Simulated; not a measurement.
# SiO2: the cost of one run

Program: an electronic-structure code. Level of theory: DFT PBE, scalar-relativistic, plane waves, PAW. These are calculated values, not measurements.

73 further runs of the same task are left out: 73 set aside as unsound or not needed. Runs told in other sessions of the task aren't counted.

### Step 1. The starting structure

Symmetry: P3_121, No. 152, trigonal system. The conventional cell has a = 5.022 Å, b = 5.022 Å, c = 5.510 Å, α = 90.00°, β = 90.00°, γ = 120.00°. Si (site symmetry 2) is surrounded by 4 O at 1.63 Å. O (site symmetry 1) has 2 Si at 1.63 Å in its first shell of neighbours.

As a file:

```
Si O
1.0
     5.02160    0.00000    0.00000
    -2.51080    4.34884    0.00000
     0.00000    0.00000    5.50970
Si O
3 6
Direct
  0.47661 0.00000 0.33333
  0.00000 0.47661 0.66667
  0.52339 0.52339 0.00000
  0.41453 0.25570 0.20539
  0.74430 0.15883 0.53872
  0.84117 0.58547 0.87205
  0.25570 0.41453 0.79461
  0.15883 0.74430 0.46128
  0.58547 0.84117 0.12795
```

This cell was relaxed beforehand with the same method: volume 13.37 Å³/atom, gap on the mesh 5.68 eV.

### Step 2. The scan

The energy is mapped over volume and the cell's shape.

First coordinate, volume per atom: 11 values from 12.300 to 14.439 Å³. Second coordinate, c/a of the conventional cell: 11 values from 0.973 to 1.238.

Nothing else is relaxed (fractional coordinates fixed). Energies count from the relaxed crystal. Points are written as (first, second).

### Step 3. The run at (14.439 Å³, 0.973)

The input, input.yaml:

```yaml
crystal:
  lattice:
    - [5.3633759837, 0.0, 0.0]
    - [-2.6816879918, 4.644819852, 0.0]
    - [0.0, 0.0, 5.2164194818]
  atoms:
    - { symbol: Si, position: [0.4766091231, 0.0, 0.3333333333] }
    - { symbol: Si, position: [0.0, 0.4766091231, 0.6666666667] }
    - { symbol: Si, position: [0.5233908769, 0.5233908769, 0.0] }
    - { symbol: O, position: [0.4145274489, 0.2557006051, 0.205385241] }
    - { symbol: O, position: [0.7442993949, 0.1588268438, 0.5387185743] }
    - { symbol: O, position: [0.8411731562, 0.5854725511, 0.8720519076] }
    - { symbol: O, position: [0.2557006051, 0.4145274489, 0.794614759] }
    - { symbol: O, position: [0.1588268438, 0.7442993949, 0.4612814257] }
    - { symbol: O, position: [0.5854725511, 0.8411731562, 0.1279480924] }
basis:
  ecutwfc: 520.0
kpoints:
  mp_grid: { grid: [6, 6, 6] }
hamiltonian:
  xc: pbe
  pseudopotentials: { kind: paw, paw: { folder: soft_1 } }
scf:
  occupations: { method: gaussian, width: 0.05 }
output:
  forces: true
  stress: true
  eigenvalues: true
  write_density: true
  write_potential: true
  elf: true
  volumetric_format: npy
```

Started as:

```sh
$ dft run input.yaml --threads 2 --pin off --max-ram 4096MiB --backend cpu --events-out ev --progress --plain --runs-dir out
```

**Question.** How long does this run take on 2 threads of AMD EPYC 9R45 (Zen 5), shared host, and how much memory does it need?

About 4.3 s, with a peak of 0.5 GiB.
